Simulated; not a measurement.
# Searching the electronic states of LiCu2P2

Aim: see which self-consistent states LiCu2P2 reaches from different starts at one fixed geometry, and which of them is lowest. The cell (5 atoms) is LiCu₂P₂ in the deposited crystal structure (space group I4/mmm). Source: COD entry 2107157.

Computed with an electronic-structure code (DFT PBE+U, PAW, plane waves, scalar-relativistic; U − J = 4 eV on Cu d, unless a step's input says otherwise).

## Step 1: The structure to begin with

Symmetry: I4/mmm, No. 139, tetragonal system. Conventional cell: a = 3.887 Å, b = 3.887 Å, c = 9.550 Å, α = 90.00°, β = 90.00°, γ = 90.00°. P (site symmetry 4mm) has 1 P at 2.14 Å and 4 Cu at 2.35 Å and 4 Li at 2.95 Å as nearest neighbours. Cu (site symmetry -4m2) has 4 P at 2.35 Å as nearest neighbours. Li (site symmetry 4/mmm) is surrounded by 8 P at 2.95 Å and 8 Cu at 3.08 Å.

Structure file:

```cif
data_structure
_symmetry_space_group_name_H-M 'P 1'
_symmetry_Int_Tables_number 1
_cell_length_a 5.5095
_cell_length_b 5.5095
_cell_length_c 5.5095
_cell_angle_alpha 138.689
_cell_angle_beta 138.689
_cell_angle_gamma 59.850
_cell_volume 72.14
loop_
_atom_site_label
_atom_site_type_symbol
_atom_site_fract_x
_atom_site_fract_y
_atom_site_fract_z
_atom_site_occupancy
P1 P 0.38800 0.38800 0.00000 1
P2 P 0.61200 0.61200 0.00000 1
Cu1 Cu 0.75000 0.25000 0.50000 1
Cu2 Cu 0.25000 0.75000 0.50000 1
Li1 Li 0.00000 0.00000 0.00000 1
```

A label like Li5 gives the atom's place in the input file.

First come: parallel moments, plain SCF; opposed moments +-, plain SCF; no spin polarisation; spin on, no moments given (the program may seed its own), plain SCF. What is tried next depends on their ends.

“Plain SCF” means no search for lower states. 

The total moment includes the space between the atomic spheres.

## Step 2: Parallel moments, plain SCF

The input, input.yaml:

```yaml
crystal:
  lattice:
    - [-1.9435, 1.9435, 4.775]
    - [1.9435, -1.9435, 4.775]
    - [1.9435, 1.9435, -4.775]
  atoms:
    - { symbol: P, position: [0.388, 0.388, 0.0] }
    - { symbol: P, position: [0.612, 0.612, 0.0] }
    - { symbol: Cu, position: [0.75, 0.25, 0.5], spin: 1.0 }
    - { symbol: Cu, position: [0.25, 0.75, 0.5], spin: 1.0 }
    - { symbol: Li, position: [0.0, 0.0, 0.0] }
magnetization:
  spin_polarized: true
hamiltonian:
  xc: pbe
  pseudopotentials: { kind: paw }
  hubbard: { sites: [{ species: Cu, l: d, u_eff: 4.0 }] }
basis:
  ecutwfc: 420
kpoints:
  mp_grid: { grid: [6, 6, 8] }
scf:
  occupations: { method: gaussian, width: 0.05 }
  lower_state_search: "off"
output:
  forces: true
  stress: true
```

The log of the run, cut to the lines that bear on the results:

```text
Warning: crystal.symmetry: narrowed to the stabiliser of the k-point mesh — unitary ops 16 → 4; excluded 12 operations that carry a point of the 6×6×8 mesh (shift [0, 0, 0]) off the mesh (the run samples exactly the mesh kpoints.mp_grid names, as under crystal.symmetry.detect: false, and [...]
basis.fft_grid_basis auto: the FFT boxes are laid along the combinations [[1, 0, 1], [0, 1, 1], [0, 0, 1]] of the cell's own vectors, 3.887, 3.887 and 5.510 Å long. The dense box has 27×27×40 points. Along the cell's own vectors, as sized, it would have 40×40×40, 2.19 times as many. [...]
P: projections on atomic orbitals take those of the free atom [Ne] 3s2 3p3, of charge +0.00 (hamiltonian.pseudopotentials.projection_atoms); the dataset's partial waves leave at most 1.0e-7 of an orbital's norm unspanned inside its sphere
Cu: projections on atomic orbitals take those of the free atom [Ne] 3s2 3p6 3d10 4s1, of charge +0.00 (hamiltonian.pseudopotentials.projection_atoms); the dataset's partial waves leave at most 2.0e-6 of an orbital's norm unspanned inside its sphere
Li: projections on atomic orbitals take those of the free atom 1s2 2s1, of charge +0.00 (hamiltonian.pseudopotentials.projection_atoms); the dataset's partial waves leave at most 8.9e-11 of an orbital's norm unspanned inside its sphere
[...]
Pseudopotentials: kind: paw
Pseudopotential: P, paw, valence charge 5, recommended cutoff 420 eV (normal), P.paw
Pseudopotential: Cu, paw, valence charge 19, recommended cutoff 420 eV (normal), Cu.paw
Pseudopotential: Li, paw, valence charge 3, recommended cutoff 420 eV (normal), Li.paw
Functional definition: PBE
[...]
Crystal: 5 atoms, lattice volume = 72.144 Å³
[...]
SCF iter  15: F=-14967.144206 eV  HF=-14967.144206 eV  |F-HF|=1.44e-10  |Δ(HF+E_count)|=   1.49e-9  Δρ=3.65e-7 (↑3.23e-7 ↓3.65e-7)  dr2=3.53e-10  dr2_m=1.72e-11  M=-0.000 μB ∫|m|=0.000 μB  ethr=8.03e-12  ⟨swp⟩=1.3  Hψ=15071  notcnv=0
WARN: the starting moments were not kept: the SCF closed with an absolute magnetisation of 7.0e-6 μB, where they sum to 2 μB in size (2 sites). That is at most 0.1 of that sum. Measured as dr2_m measures the in/out step, that magnetisation stands 4.8e-12 eV from none, at or under the [...]
the last iteration of the SCF fills more bands at one k-point than at another: 24 at σ=↑ k=40 and 26 at σ=↑ k=0; 24 at σ=↓ k=40 and 26 at σ=↓ k=0 (a band counts as filled where it holds over half of its capacity, the bands of one level by their mean; [...]
SCF converged after 15 iterations
Magnetization: -0.0000 μB (25.5000 up, 25.5000 down)
Absolute magnetization: 0.0000 μB (∫|ρ↑−ρ↓|, with the PAW one-centre terms)
Spin contamination: 0.0000 ħ² per cell (⟨S²⟩ above its minimum at these occupations)
Per-site moments (μB) at R_I (Å): [(-1.0706997745395822e-6, 0.8824200000000001), (-1.0706997744730014e-6, 0.8824200000000001), (-3.028154866097122e-7, 0.9686333273887104), (-3.0281548661731326e-7, 0.9686333273887104), (3.7452318542631825e-7, 1.216590317928811)]
Free energy (F): -14967.144206 eV
[...]
E sigma→0 (E₀):  -14967.143613 eV
Entropy (-TS):   -0.001185 eV (-0.237 meV/atom)
Fermi energy:    10.129128 eV
[...]
--- Forces (eV/Å), atoms counted from 1 ---
  atom   1  P     -0.00044924    -0.00044924     0.16159397
  atom   2  P      0.00044924     0.00044924    -0.16159397
  atom   3  Cu     0.01299767    -0.01299767     0.00000000
  atom   4  Cu    -0.01299767     0.01299767     0.00000000
  atom   5  Li    -0.00000000    -0.00000000     0.00000000
[...]
--- Stress (GPa, compression-positive) ---
        1.470073      -0.007590      -0.089491
       -0.007590       1.470073      -0.089491
       -0.089491      -0.089491       1.471405
  P = ⅓ Tr σ = 1.4705 GPa (14.705 kbar)
Occupation matrices written to <dir>
```

It took 41 s on 2 threads of an Arm CPU, shared host; peak memory 0.74 GiB.

Result: non-magnetic, no gap on the k-mesh.

## Step 3: Opposed moments +-, plain SCF

input.yaml, as its differences from that of step 2:

```diff
@@ -9,3 +9,3 @@
     - { symbol: Cu, position: [0.75, 0.25, 0.5], spin: 1.0 }
-    - { symbol: Cu, position: [0.25, 0.75, 0.5], spin: 1.0 }
+    - { symbol: Cu, position: [0.25, 0.75, 0.5], spin: -1.0 }
     - { symbol: Li, position: [0.0, 0.0, 0.0] }
```

The log of the run, cut to the lines that bear on the results:

```text
Warning: crystal.symmetry: narrowed to the stabiliser of the k-point mesh — unitary ops 8 → 2, anti-unitary 8 → 2; excluded 12 operations that carry a point of the 6×6×8 mesh (shift [0, 0, 0]) off the mesh (the run samples exactly the mesh kpoints.mp_grid names, as under [...]
[... 17 lines as in an earlier run ...]
Symmetry: 2 space group operations
k-points: 89 of 288 (time reversal used)
[... 8 lines as in an earlier run ...]
Starting moments: Σ|m| = 2 μB on 2 of 5 sites
[... 2 lines as in an earlier run ...]
SCF iter   1: F=—  HF=-14970.743640 eV  |F-HF|=—  |Δ(HF+E_count)|=         —  Δρ=1.26e-1 (↑1.26e-1 ↓1.26e-1)  dr2=3.00e1  dr2_m=1.78e0  M=0.000 μB ∫|m|=0.704 μB  β_m=0.30  ethr=3.10e-3  ⟨swp⟩=6.9  Hψ=25950  notcnv=0
[...]
[... 1 line as in an earlier run ...]
[...]
spin-set hold released at iteration 6 (site moments contracting): the magnetisation degrees of freedom join the quasi-Newton model from the next iteration; the mixer history was flushed
[...]
SCF iter  16: F=-14967.144206 eV  HF=-14967.144206 eV  |F-HF|=7.31e-9  |Δ(HF+E_count)|=   2.28e-8  Δρ=1.94e-6 (↑1.60e-6 ↓1.94e-6)  dr2=6.02e-9  dr2_m=2.78e-11  M=0.000 μB ∫|m|=0.000 μB  ethr=1.96e-10  ⟨swp⟩=4.0  Hψ=15978  notcnv=0
WARN: the starting moments were not kept: the SCF closed with an absolute magnetisation of 5.7e-6 μB, where they sum to 2 μB in size (2 sites). That is at most 0.1 of that sum. Measured as dr2_m measures the in/out step, that magnetisation stands 6.5e-12 eV from none, at or under the [...]
[... 1 line as in an earlier run ...]
[...]
SCF converged after 16 iterations
Magnetization: 0.0000 μB (25.5000 up, 25.5000 down)
Absolute magnetization: 0.0000 μB (∫|ρ↑−ρ↓|, with the PAW one-centre terms)
Spin contamination: 0.0000 ħ² per cell (⟨S²⟩ above its minimum at these occupations)
Per-site moments (μB) at R_I (Å): [(-1.8332106182377903e-9, 0.8824200000000001), (-1.8332105619793739e-9, 0.8824200000000001), (-2.583993397116097e-7, 0.9686333273887104), (2.882748770283233e-7, 0.9686333273887104), (7.880042659582653e-10, 1.216590317928811)]
Free energy (F): -14967.144206 eV
[...]
E sigma→0 (E₀):  -14967.143613 eV
Entropy (-TS):   -0.001185 eV (-0.237 meV/atom)
Fermi energy:    10.129124 eV
[... 29 lines left out: energy terms, forces, stress ...]
Occupation matrices written to <dir>
```

Run time: 64 s. Hardware: 2 threads of an Arm CPU, shared host; peak memory 0.68 GiB.

The run ends in the same state as step 2 (non-magnetic); it took 16 iterations.

## Step 4: No spin polarisation

input.yaml, as its differences from that of step 3:

```diff
@@ -8,7 +8,5 @@
     - { symbol: P, position: [0.612, 0.612, 0.0] }
-    - { symbol: Cu, position: [0.75, 0.25, 0.5], spin: 1.0 }
-    - { symbol: Cu, position: [0.25, 0.75, 0.5], spin: -1.0 }
+    - { symbol: Cu, position: [0.75, 0.25, 0.5] }
+    - { symbol: Cu, position: [0.25, 0.75, 0.5] }
     - { symbol: Li, position: [0.0, 0.0, 0.0] }
-magnetization:
-  spin_polarized: true
 hamiltonian:
```

The log of the run, cut to the lines that bear on the results:

```text
[... 17 lines as in an earlier run ...]
Bands: 31, of which v1, the nominal top of the filled ones, is band 26 counted from 1 (25 counted from 0)
[... 9 lines as in an earlier run ...]
[...]
[... 2 lines as in an earlier run ...]
SCF iter   1: F=—  HF=-14967.917606 eV  |F-HF|=—  |Δ(HF+E_count)|=         —  Δρ=9.64e-2  dr2=5.17e0  ethr=3.10e-3  ⟨swp⟩=6.5  Hψ=11917  notcnv=0
[...]
SCF iter  10: F=-14967.144206 eV  HF=-14967.144206 eV  |F-HF|=1.01e-9  |Δ(HF+E_count)|=  3.67e-10  Δρ=2.00e-6  dr2=3.07e-9  ethr=1.96e-10  ⟨swp⟩=4.7  Hψ=9289  notcnv=0
the last iteration of the SCF fills more bands at one k-point than at another: 24 at k=40 and 26 at k=0 (a band counts as filled where it holds over half of its capacity, the bands of one level by their mean; [...]
SCF converged after 10 iterations
Free energy (F): -14967.144206 eV
[...]
E sigma→0 (E₀):  -14967.143613 eV
Entropy (-TS):   -0.001185 eV (-0.237 meV/atom)
Fermi energy:    10.129120 eV
[... 29 lines left out: energy terms, forces, stress ...]
Occupation matrices written to <dir>
```

It took 16 s on 2 threads of an Arm CPU, shared host; peak memory 0.62 GiB.

The run ends in the same state as step 2 (non-magnetic); it took 10 iterations.

## Step 5: Spin on, no moments given (the program may seed its own), plain SCF

input.yaml, as its differences from that of step 4:

```diff
@@ -25 +25,3 @@
   stress: true
+magnetization:
+  spin_polarized: true
```

The log of the run, cut to the lines that bear on the results:

```text
Warning: crystal.symmetry: narrowed to the stabiliser of the k-point mesh — unitary ops 16 → 4, anti-unitary 16 → 4; excluded 24 operations that carry a point of the 6×6×8 mesh (shift [0, 0, 0]) off the mesh (the run samples exactly the mesh kpoints.mp_grid names, as under [...]
[... 4 lines as in an earlier run ...]
band count auto-derived: 32 (N_el = 51.0; filled up to band 26; 31 by the electrons, moments and atoms)
[... 22 lines as in an earlier run ...]
[...]
[... 2 lines as in an earlier run ...]
SCF iter   1: F=—  HF=-14967.916693 eV  |F-HF|=—  |Δ(HF+E_count)|=         —  Δρ=4.82e-2 (↑4.82e-2 ↓4.82e-2)  dr2=5.16e0  dr2_m=0.00e0  M=0.000 μB ∫|m|=0.000 μB  β_m=0.30  ethr=3.10e-3  ⟨swp⟩=6.8  Hψ=12629  notcnv=0  defer=1
[...]
[... 1 line as in an earlier run ...]
[...]
SCF iter  14: F=-14967.144206 eV  HF=-14967.144206 eV  |F-HF|=2.71e-9  |Δ(HF+E_count)|=   7.02e-9  Δρ=1.27e-6 (↑1.27e-6 ↓1.27e-6)  dr2=4.80e-9  dr2_m=0.00e0  M=0.000 μB ∫|m|=0.000 μB  ethr=1.67e-10  ⟨swp⟩=2.3  Hψ=8455  notcnv=0
[... 1 line as in an earlier run ...]
[...]
SCF converged after 14 iterations
an eigenvalue changed by more than its tolerance at an iteration that met the thresholds in force, so the SCF went on 1 time: the last check found none over its tolerance
Magnetization: 0.0000 μB (25.5000 up, 25.5000 down)
Absolute magnetization: 0.0000 μB (∫|ρ↑−ρ↓|)
Spin contamination: 0.0000 ħ² per cell (⟨S²⟩ above its minimum at these occupations)
Per-site moments (μB) at R_I (Å): [(0.0, 0.8824200000000001), (0.0, 0.8824200000000001), (0.0, 0.9686333273887104), (0.0, 0.9686333273887104), (0.0, 1.216590317928811)]
Free energy (F): -14967.144206 eV
[...]
E sigma→0 (E₀):  -14967.143613 eV
Entropy (-TS):   -0.001185 eV (-0.237 meV/atom)
Fermi energy:    10.129133 eV
[... 29 lines left out: energy terms, forces, stress ...]
Occupation matrices written to <dir>
```

Run time: 29 s. Hardware: 2 threads of an Arm CPU, shared host; peak memory 0.74 GiB.

The run ends in the same state as step 2 (non-magnetic); it took 14 iterations.

## Step 6: Parallel moments scaled by 1.5, plain SCF

input.yaml, as its differences from that of step 5:

```diff
@@ -8,5 +8,7 @@
     - { symbol: P, position: [0.612, 0.612, 0.0] }
-    - { symbol: Cu, position: [0.75, 0.25, 0.5] }
-    - { symbol: Cu, position: [0.25, 0.75, 0.5] }
+    - { symbol: Cu, position: [0.75, 0.25, 0.5], spin: 1.5 }
+    - { symbol: Cu, position: [0.25, 0.75, 0.5], spin: 1.5 }
     - { symbol: Li, position: [0.0, 0.0, 0.0] }
+magnetization:
+  spin_polarized: true
 hamiltonian:
@@ -25,3 +27 @@
   stress: true
-magnetization:
-  spin_polarized: true
```

The log of the run, cut to the lines that bear on the results:

```text
[... 17 lines as in an earlier run ...]
Bands: 33, of which v1, the nominal top of the filled ones, is band 26 counted from 1 (25 counted from 0)
[... 10 lines as in an earlier run ...]
Starting moments: Σ|m| = 3 μB on 2 of 5 sites
[... 2 lines as in an earlier run ...]
SCF iter   1: F=—  HF=-14970.337099 eV  |F-HF|=—  |Δ(HF+E_count)|=         —  Δρ=1.97e-1 (↑1.97e-1 ↓4.94e-2)  dr2=3.35e1  dr2_m=3.99e0  M=0.693 μB ∫|m|=1.220 μB  β_m=0.30  ethr=3.10e-3  ⟨swp⟩=7.5  Hψ=27075  notcnv=0
[...]
[... 1 line as in an earlier run ...]
[...]
spin-set hold released at iteration 6 (site moments contracting): the magnetisation degrees of freedom join the quasi-Newton model from the next iteration; the mixer history was flushed
[...]
SCF iter  16: F=-14967.144206 eV  HF=-14967.144206 eV  |F-HF|=3.64e-12  |Δ(HF+E_count)|=  3.31e-10  Δρ=1.49e-7 (↑1.49e-7 ↓1.16e-7)  dr2=6.66e-11  dr2_m=3.32e-12  M=0.000 μB ∫|m|=0.000 μB  ethr=1.78e-12  ⟨swp⟩=1.0  Hψ=15298  notcnv=0
WARN: the starting moments were not kept: the SCF closed with an absolute magnetisation of 2.8e-6 μB, where they sum to 3 μB in size (2 sites). That is at most 0.1 of that sum. Measured as dr2_m measures the in/out step, that magnetisation stands 1.0e-12 eV from none, at or under the [...]
[... 1 line as in an earlier run ...]
[...]
SCF converged after 16 iterations
Magnetization: 0.0000 μB (25.5000 up, 25.5000 down)
Absolute magnetization: 0.0000 μB (∫|ρ↑−ρ↓|, with the PAW one-centre terms)
Spin contamination: 0.0000 ħ² per cell (⟨S²⟩ above its minimum at these occupations)
Per-site moments (μB) at R_I (Å): [(3.151942913084895e-7, 0.8824200000000001), (3.1519429134786585e-7, 0.8824200000000001), (1.4828156358524784e-7, 0.9686333273887104), (1.4828156371424648e-7, 0.9686333273887104), (-9.362930561123216e-8, 1.216590317928811)]
Free energy (F): -14967.144206 eV
[...]
E sigma→0 (E₀):  -14967.143613 eV
Entropy (-TS):   -0.001185 eV (-0.237 meV/atom)
Fermi energy:    10.129126 eV
[... 29 lines left out: energy terms, forces, stress ...]
Occupation matrices written to <dir>
```

Run time: 44 s. Hardware: 2 threads of an Arm CPU, shared host; peak memory 0.74 GiB.

The run ends in the same state as step 2 (non-magnetic); it took 16 iterations.

## Step 7: Comparing the starts

| step | iterations | state | moments of Cu3 Cu4 (μB) | total (μB) | gap (eV) | pressure (GPa) | above lowest (meV/atom) |
| --- | --- | --- | --- | --- | --- | --- | --- |
| 2 | 15 | 1 | 0.00 0.00 | 0.00 | none | 1.5 | 0.0 |
| 3 | 16 | 1 | 0.00 0.00 | 0.00 | none | 1.5 | 0.0 |
| 4 | 10 | 1 | 0.00 0.00 | 0.00 | none | 1.5 | 0.0 |
| 5 | 14 | 1 | 0.00 0.00 | 0.00 | none | 1.5 | 0.0 |
| 6 | 16 | 1 | 0.00 0.00 | 0.00 | none | 1.5 | 0.0 |

States are numbered from the lowest. Starts by step: 2 parallel moments, plain SCF; 3 opposed moments +-, plain SCF; 4 no spin polarisation; 5 spin on, no moments given (the program may seed its own), plain SCF; 6 parallel moments scaled by 1.5, plain SCF.

The 5 runs of this session took 3.2 min in all, from 16 s to 64 s each.

Decimal logarithm of the largest residual (eV) by iteration, counted through all cycles of a run:

| iteration | step 2 | step 3 | step 4 | step 5 | step 6 |
| --- | --- | --- | --- | --- | --- |
| 1 | 1.5 | 1.5 | 0.7 | 0.7 | 1.5 |
| 2 | 0.3 | 0.3 | -0.1 | -0.4 | 0.7 |
| 3 | 0.0 | 0.0 | -0.4 | -0.5 | 0.4 |
| 4 | -0.2 | -0.2 | -1.6 | -0.5 | 0.2 |
| 5 | -0.4 | -0.4 | -2.9 | -0.5 | -0.1 |
| 6 | -0.7 | -0.7 | -3.8 | -2.1 | -0.3 |
| 8 | -1.0 | -1.1 | -5.6 | -1.9 | -0.8 |
| 9 | -2.9 | -2.9 | -6.9 | -3.1 | -2.9 |
| 11 | -5.1 | -5.1 | - | -4.7 | -5.3 |
| 12 | -5.8 | -5.8 | - | -5.6 | -5.4 |
| 13 | -6.7 | -6.1 | - | -7.1 | -6.4 |
| 15 | -9.5 | -6.9 | - | - | -9.0 |
| 16 | - | -8.2 | - | - | -10.2 |

## Step 8: What came out

| quantity | value |
| --- | --- |
| distinct states | 1 from 5 converged runs |
| lowest state | non-magnetic |
| total moment | 0.00 μB per cell |
| gap on the k-mesh | none |
| pressure | 1.5 GPa |
| largest force | 0.162 eV/Å |

What this shows: The 5 converged runs end in 1 distinct state. Spin polarisation gains nothing here: every starting moment dies out. A lower state than any found can't be excluded. The mesh has less symmetry than the lattice, which lowers the symmetry of the run.
